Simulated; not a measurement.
# Sr2C: from a guess to a relaxed structure, part 4 of 4

Where does this trial cell of Sr2C go when cell and atoms are let free?

DFT PBE, scalar-relativistic, plane waves, PAW. Earlier steps stand in the parts before.

## 8. Can this result be trusted?

The run converged and reported no error, with warnings (cutoff below recommended). Its log warns: «basis.ecutrho_ratio = 1 (ecutrho = 420 eV) is below the records' recommended 1680 eV»

In the input, basis.ecutrho_ratio is 1. The density grid can't hold the products of the orbitals.

To undo it: delete basis.ecutrho_ratio (the default then holds).

| run | ending | energy change | pressure (GPa) | gap (eV) | force (eV/Å) | cycles | time |
| --- | --- | --- | --- | --- | --- | --- | --- |
| step 6 | converged | 0 | 0.0 | 0.00 | 0.00 | - | 94 s |
| altered | converged | -50.7 meV/atom | 0.0 | 0.00 | 0.00 | - | 4.4 min |

Changing the numerical grids moves the energy by -50.7 meV/atom, and the final volume goes from 181.84 to 193.20 Å³. The log warns that the cutoff is under what these potentials recommend, so the shift holds truncation error.

## 9. Outcome

What follows sums up all 4 parts. Changes of volume or cell count from the first structure of part 1.

```
                              quantity                                                                      value
symmetry at the end (tolerance 0.05 Å)                                             space group P4_2/mnm (No. 136)
                     conventional cell  a = 6.534 Å, b = 6.534 Å, c = 4.259 Å, α = 90.00°, β = 90.00°, γ = 90.00°
                                volume                                                              30.31 Å³/atom
              energy over the elements                                                              +0.54 eV/atom
                       gap on the mesh                                                               none (metal)
```

The symmetry goes from space group P4_2 (No. 77) to space group P4_2/mnm (No. 136), and the volume per atom grows by 12.6 % from the first guess. With a positive formation energy it can't be a ground state. No finished test with a distortion of lower symmetry is shown, so the end may be a saddle point. Other magnetic orders were not searched.

Timing: 6 of the runs behind this (inputs of 6 atoms; 1 unconverged or failed) lasted 6 s to 4.4 min of wall time each (median 68 s), on one thread of Intel Xeon at 2.7 GHz. Among them: PBE single point (2 runs), 6 to 27 s each; PBE cell relaxation (2 runs), 42 to 94 s each. Launch command: `dft run input.yaml --threads 1 --pin off --max-ram 2560MiB --backend cpu --events-out ev --progress --plain --runs-dir out`. This isn't a like-for-like benchmark. The hosts were shared, so the times are rough. The program was a development build.
